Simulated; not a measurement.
# C6H3FHf: a spread of methods and bases, part 2 of 2

Gaussian basis; the settings change from run to run. The steps go on from the part before.

## 6. r2SCAN50/def2-SVPD

Options: D3(BJ) dispersion.

File in.yaml:

```yaml
crystal:
  periodic: [false, false, false]
  atoms:
    - {symbol: C, position_ang: [-0.658883, 0.140228, 3.143528]}
    - {symbol: C, position_ang: [-0.678617, 0.134008, 1.928467]}
    - {symbol: Hf, position_ang: [-0.689830, 0.119558, -0.241940]}
    - {symbol: F, position_ang: [-2.446579, 0.424727, -0.858323]}
    - {symbol: C, position_ang: [0.614353, 1.685586, -0.988699]}
    - {symbol: C, position_ang: [1.354823, 2.556792, -1.400410]}
    - {symbol: C, position_ang: [-0.001853, -1.808667, -0.962806]}
    - {symbol: C, position_ang: [0.394809, -2.886293, -1.360531]}
    - {symbol: H, position_ang: [-0.639773, 0.145343, 4.210825]}
    - {symbol: H, position_ang: [2.006673, 3.321327, -1.761083]}
    - {symbol: H, position_ang: [0.744868, -3.832609, -1.709038]}
basis:
  gaussian: {orbitals: def2-SVPD}
hamiltonian: {xc: {name: r2SCAN50}, dispersion: d3bj}
```

Launch:

```
> dft run in.yaml --threads 4 --pin off --events-out ev --progress --plain --max-ram 11315MiB
```

The program printed, shortened:

```text
Warning: the engine holds no damping parameters fitted to this dispersion correction and functional, so the run takes those fitted to r2scan50 beside the three-body term, which d3bj leaves out (hamiltonian.dispersion, under Limitations)
Functional definition: r2SCAN50
  name "r2SCAN50"
  cite "Bursch, Neugebauer, Ehlert & Grimme, J. Chem. Phys. 156, 134105 (2022) doi:10.1063/5.0086040"
  cite "Furness, Kaplan, Ning, Perdew & Sun, J. Phys. Chem. Lett. 11, 8208 (2020) doi:10.1021/acs.jpclett.0c02405"
  cite "Furness, Kaplan, Ning, Perdew & Sun, J. Phys. Chem. Lett. 11, 9248 (2020) doi:10.1021/acs.jpclett.0c03077"
  parent r2scan
[...]
1984 factors; their error is unknown
[...]
mean field -10275.62925387 eV, -377.6224100082 hartree, gradient 7.0e-5 eV, S^2 0.000000; 0 other end points of the search recorded, 0 dependent functions left out
reference -10275.62926840 eV, -377.6224105419 hartree; 30, 30 occupied and 172, 172 virtual orbitals, 1984 factors
Total energy: -10275.73669512 eV, -377.6263584012 hartree
```

Wall time 6 s (4 threads of Arm Neoverse V1, shared host); peak memory 0.51 GiB.

## 7. wB97/ANO-RCC-VTZP

Set apart from the defaults: atoms shaken by 0.03 Å, the search for lower states set to off.

File in.yaml:

```yaml
crystal:
  periodic: [false, false, false]
  atoms:
    - {symbol: C, position_ang: [-0.578821, 0.132577, 3.171694]}
    - {symbol: C, position_ang: [-0.678477, 0.117387, 1.916756]}
    - {symbol: Hf, position_ang: [-0.688759, 0.097435, -0.248557]}
    - {symbol: F, position_ang: [-2.477164, 0.418751, -0.825257]}
    - {symbol: C, position_ang: [0.631878, 1.686016, -0.993329]}
    - {symbol: C, position_ang: [1.352461, 2.521192, -1.405259]}
    - {symbol: C, position_ang: [0.005566, -1.783838, -0.956610]}
    - {symbol: C, position_ang: [0.374049, -2.908113, -1.385127]}
    - {symbol: H, position_ang: [-0.644993, 0.134780, 4.230033]}
    - {symbol: H, position_ang: [2.001946, 3.367125, -1.787789]}
    - {symbol: H, position_ang: [0.707854, -3.835029, -1.681090]}
basis:
  gaussian: {orbitals: ANO-RCC-VTZP}
hamiltonian: {xc: {name: wB97}}
scf: {lower_state_search: off}
output: {forces: true}
```

The command is unchanged.

The program printed, shortened:

```text
Functional definition: wB97
  name "wB97"
  cite "Chai & Head-Gordon, J. Chem. Phys. 128, 084106 (2008) doi:10.1063/1.2834918"
  cite "Becke, J. Chem. Phys. 107, 8554 (1997) doi:10.1063/1.475007"
[...]
  # The coefficients of nought are those of the uniform gas.
[...]
      + integral(e_c_pw_opposite_spin*poly(b97_u_opposite, 1, cos1, cos2, cos3, cos4))
[...]
2567 factors; their error is unknown
699 factors; integrals over basis functions are off by at most 3.9e-5 eV
[...]
mean field -419395.43364302 eV, -15412.4979099459 hartree, gradient 9.8e-6 eV, S^2 0.000000; 0 other end points of the search recorded, 0 dependent functions left out
[...]
reference -419395.43362407 eV, -15412.4979092496 hartree; 60, 60 occupied and 296, 296 virtual orbitals, 2567 factors
Total energy: -419395.43362407 eV, -15412.4979092496 hartree
Relativity: scalar
[...]
Atom 2 at    -0.688759     0.097435    -0.248557 Å, force    -0.455979     1.030906     0.006614 eV/Å
Atom 3 at    -2.477164     0.418751    -0.825257 Å, force     0.687773    -0.154572     0.159858 eV/Å
Atom 4 at     0.631878     1.686016    -0.993329 Å, force    -2.611796    -3.139290     1.455038 eV/Å
Atom 5 at     1.352461     2.521192    -1.405259 Å, force     3.423915     4.421910    -2.009536 eV/Å
Atom 6 at     0.005566    -1.783838    -0.956610 Å, force     1.318303    -4.297397    -1.711191 eV/Å
Atom 7 at     0.374049    -2.908113    -1.385127 Å, force    -1.766050     5.481941     2.157972 eV/Å
Atom 8 at    -0.644993     0.134780     4.230033 Å, force     0.199598     0.020721     0.412084 eV/Å
Atom 9 at     2.001946     3.367125    -1.787789 Å, force    -1.162014    -1.669640     0.708471 eV/Å
Atom 10 at     0.707854    -3.835029    -1.681090 Å, force     0.555254    -1.639831    -0.619302 eV/Å
Dipole moment:     0.311741    -0.142889     0.098000 e Å
Checks for a lower state left out: stability, starts, cluster_reference, orbital_swaps, neighbouring_geometries, increment
```

Run time: 52 s. Hardware: 4 threads of Arm Neoverse V1, shared host; peak memory 2.2 GiB.

Largest force 6.150 eV/Å, dipole 1.71 D.

## 8. revPBE0/def2-mTZVP

Set apart from the defaults: charge +1, multiplicity 2.

File in.yaml:

```yaml
crystal:
  periodic: [false, false, false]
  atoms:
    - {symbol: C, position_ang: [-0.658883, 0.140228, 3.143528]}
    - {symbol: C, position_ang: [-0.678617, 0.134008, 1.928467]}
    - {symbol: Hf, position_ang: [-0.689830, 0.119558, -0.241940]}
    - {symbol: F, position_ang: [-2.446579, 0.424727, -0.858323]}
    - {symbol: C, position_ang: [0.614353, 1.685586, -0.988699]}
    - {symbol: C, position_ang: [1.354823, 2.556792, -1.400410]}
    - {symbol: C, position_ang: [-0.001853, -1.808667, -0.962806]}
    - {symbol: C, position_ang: [0.394809, -2.886293, -1.360531]}
    - {symbol: H, position_ang: [-0.639773, 0.145343, 4.210825]}
    - {symbol: H, position_ang: [2.006673, 3.321327, -1.761083]}
    - {symbol: H, position_ang: [0.744868, -3.832609, -1.709038]}
basis:
  gaussian: {orbitals: def2-mTZVP}
total_charge: 1
magnetization: {spin_polarized: true, initial_magnetization: 1}
hamiltonian: {xc: {name: revPBE0}}
output: {forces: true}
```

The command is unchanged.

The program printed, shortened:

```text
Functional definition: revPBE0
  name "revPBE0"
  cite "Zhang & Yang, Phys. Rev. Lett. 80, 890 (1998) doi:10.1103/PhysRevLett.80.890"
  cite "Adamo & Barone, J. Chem. Phys. 110, 6158 (1999) doi:10.1063/1.478522"
  cite "Perdew, Burke & Ernzerhof, Phys. Rev. Lett. 77, 3865 (1996) doi:10.1103/PhysRevLett.77.3865"
[...]
1710 factors; integrals over basis functions are off by at most 8.9e-4 eV
[...]
mean field -10280.54973561 eV, -377.8032343767 hartree, gradient 7.3e-6 eV, S^2 0.770746; 10 other end points of the search recorded, 0 dependent functions left out
[...]
reference -10280.54978381 eV, -377.8032361480 hartree; 30, 29 occupied and 148, 149 virtual orbitals, 1710 factors
Total energy: -10280.54978381 eV, -377.8032361480 hartree
Atom 0 at    -0.658883     0.140228     3.143528 Å, force     0.035814     0.006131     1.590894 eV/Å
Atom 1 at    -0.678617     0.134008     1.928467 Å, force     0.047115    -0.019142    -1.380104 eV/Å
Atom 2 at    -0.689830     0.119558    -0.241940 Å, force    -1.026882     0.178026    -0.360295 eV/Å
Atom 3 at    -2.446579     0.424727    -0.858323 Å, force     0.476382    -0.082699     0.167182 eV/Å
Atom 4 at     0.614353     1.685586    -0.988699 Å, force    -0.786235    -1.019409     0.500405 eV/Å
Atom 5 at     1.354823     2.556792    -1.400410 Å, force     0.977519     1.136574    -0.534041 eV/Å
Atom 6 at    -0.001853    -1.808667    -0.962806 Å, force    -0.388680     1.233581     0.484269 eV/Å
Atom 7 at     0.394809    -2.886293    -1.360531 Å, force     0.528345    -1.409430    -0.515953 eV/Å
Atom 8 at    -0.639773     0.145343     4.210825 Å, force    -0.007116     0.002632     0.171221 eV/Å
Atom 9 at     2.006673     3.321327    -1.761083 Å, force     0.096626     0.126998    -0.062932 eV/Å
Atom 10 at     0.744868    -3.832609    -1.709038 Å, force     0.047112    -0.153262    -0.060645 eV/Å
Dipole moment:     0.964961    -0.167274     0.338480 e Å
```

Run time: 31 s. Hardware: 4 threads of Arm Neoverse V1, shared host; peak memory 0.77 GiB.

Largest force 1.591 eV/Å, ⟨S²⟩ 0.771.

## 9. r2SCAN/def2-SVPD

Set apart from the defaults: multiplicity 3, rVV10 dispersion, relativity set to scalar, the search for lower states set to full.

in.yaml, as its differences from that of step 8:

```diff
@@ -15,6 +15,5 @@
 basis:
-  gaussian: {orbitals: def2-mTZVP}
-total_charge: 1
-magnetization: {spin_polarized: true, initial_magnetization: 1}
-hamiltonian: {xc: {name: revPBE0}}
-output: {forces: true}
+  gaussian: {orbitals: def2-SVPD}
+magnetization: {spin_polarized: true, initial_magnetization: 2}
+hamiltonian: {xc: {name: r2SCAN}, dispersion: rvv10, pseudopotentials: {relativity: scalar}}
+scf: {lower_state_search: full}
```

The command is unchanged.

The program printed, shortened:

```text
Functional definition: r2SCAN+rVV10
  name "r2SCAN+rVV10"
  cite "Furness, Kaplan, Ning, Perdew & Sun, J. Phys. Chem. Lett. 11, 8208 (2020) doi:10.1021/acs.jpclett.0c02405"
  cite "Furness, Kaplan, Ning, Perdew & Sun, J. Phys. Chem. Lett. 11, 9248 (2020) doi:10.1021/acs.jpclett.0c03077"
  cite "Vydrov & Van Voorhis, J. Chem. Phys. 133, 244103 (2010) doi:10.1063/1.3521275"
  cite "Sabatini, Gorni & de Gironcoli, Phys. Rev. B 87, 041108(R) (2013) doi:10.1103/PhysRevB.87.041108"
  cite "Ning et al., Phys. Rev. B 106, 075422 (2022) doi:10.1103/PhysRevB.106.075422"
  parent "r2scan"
[...]
1711 factors; their error is unknown
[...]
mean field -10278.66501290 eV, -377.7339720948 hartree, gradient 4.6e-6 eV, S^2 2.009397; 20 other end points of the search recorded, 0 dependent functions left out
reference -10278.66504560 eV, -377.7339732965 hartree; 31, 29 occupied and 171, 173 virtual orbitals, 1711 factors
Total energy: -10278.66504560 eV, -377.7339732965 hartree
Relativity: scalar
```

Wall time 4.5 min (4 threads of Arm Neoverse V1, shared host); peak memory 0.93 GiB.

⟨S²⟩ 2.009.

## 10. B3LYP/def2-SVPD

Set apart from the defaults: charge +1, multiplicity 2, restricted open-shell orbitals, atoms shaken by 0.08 Å, finite nuclei.

File in.yaml:

```yaml
crystal:
  periodic: [false, false, false]
  atoms:
    - {symbol: C, position_ang: [-0.696659, 0.149935, 3.092871]}
    - {symbol: C, position_ang: [-0.679059, 0.143756, 1.973631]}
    - {symbol: Hf, position_ang: [-0.832851, 0.060092, -0.380379]}
    - {symbol: F, position_ang: [-2.522483, 0.422750, -0.832429]}
    - {symbol: C, position_ang: [0.644349, 1.845616, -1.037102]}
    - {symbol: C, position_ang: [1.338384, 2.628108, -1.450999]}
    - {symbol: C, position_ang: [0.050496, -1.949669, -0.880078]}
    - {symbol: C, position_ang: [0.434919, -2.990414, -1.376284]}
    - {symbol: H, position_ang: [-0.596715, 0.135742, 4.197363]}
    - {symbol: H, position_ang: [1.940129, 3.282696, -1.652084]}
    - {symbol: H, position_ang: [0.687887, -3.938395, -1.654030]}
basis:
  gaussian: {orbitals: def2-SVPD, nuclear_model: gaussian}
total_charge: 1
magnetization: {spin_polarized: false, initial_magnetization: 1}
hamiltonian: {xc: {name: B3LYP}}
```

Same command.

The program printed, shortened:

```text
Functional definition: B3LYP
  name "B3LYP"
  cite "Stephens, Devlin, Chabalowski & Frisch, J. Phys. Chem. 98, 11623 (1994) doi:10.1021/j100096a001"
  cite "Becke, Phys. Rev. A 38, 3098 (1988) doi:10.1103/PhysRevA.38.3098"
  cite "Lee, Yang & Parr, Phys. Rev. B 37, 785 (1988) doi:10.1103/PhysRevB.37.785"
  cite "Vosko, Wilk & Nusair, Can. J. Phys. 58, 1200 (1980) doi:10.1139/p80-159"
[...]
1729 factors; their error is unknown
[...]
mean field -10272.91361106 eV, -377.5226119757 hartree, gradient 4.3e-6 eV, S^2 0.750000; 11 other end points of the search recorded, 0 dependent functions left out
reference -10272.91398893 eV, -377.5226258620 hartree; 30, 29 occupied and 172, 173 virtual orbitals, 1729 factors
Total energy: -10272.91398893 eV, -377.5226258620 hartree
```

It took 74 s on 4 threads of Arm Neoverse V1, shared host; peak memory 1.1 GiB.

## 11. All runs side by side

| level | charge | multiplicity | geometry | functions | energy (eV) | time |
| --- | --- | --- | --- | --- | --- | --- |
| LC-wPBE/def2-TZVPP | 0 | 1 | relaxed | 315 | -10289.085 | 31 s |
| B2PLYP/def2-mTZVP | 0 | 1 | scaled | 178 | -10278.620 | 15 s |
| PBE0/def2-TZVP | 0 | 1 | relaxed | 275 | -10284.558 | 8.5 s |
| B2GP-PLYP/def2-mTZVPP | -1 | 2 | relaxed, point charge | 189 | -10286.856 | 48 s |
| r2SCAN50/def2-SVPD | 0 | 1 | relaxed | 202 | -10275.737 | 6 s |
| wB97/ANO-RCC-VTZP | 0 | 1 | shaken | 356 | -419395.434 | 52 s |
| revPBE0/def2-mTZVP | 1 | 2 | relaxed | 178 | -10280.550 | 31 s |
| r2SCAN/def2-SVPD | 0 | 3 | relaxed | 202 | -10278.665 | 4.5 min |
| B3LYP/def2-SVPD | 1 | 2 | shaken | 202 | -10272.914 | 74 s |

## 12. What came out

This closing draws on all 2 parts.

| quantity | value |
| --- | --- |
| runs | 9 |
| quickest | r2SCAN50/def2-SVPD, 6 s |
| slowest | r2SCAN/def2-SVPD, 4.5 min |
| spread of total energies, same state and geometry | 13.3 eV |

What this shows: r2SCAN/def2-SVPD took 45 times as long as r2SCAN50/def2-SVPD. The jobs differ in tasks and options as well as level. The totals spread over 13 eV; they can't be compared across methods or bases. At the PBE0-D4/def2-TZVP geometry and in the same state, the sound runs without point charges leave forces up to 0.02 eV/Å (PBE0/def2-TZVP), against 6.2 eV/Å where the atoms were moved.
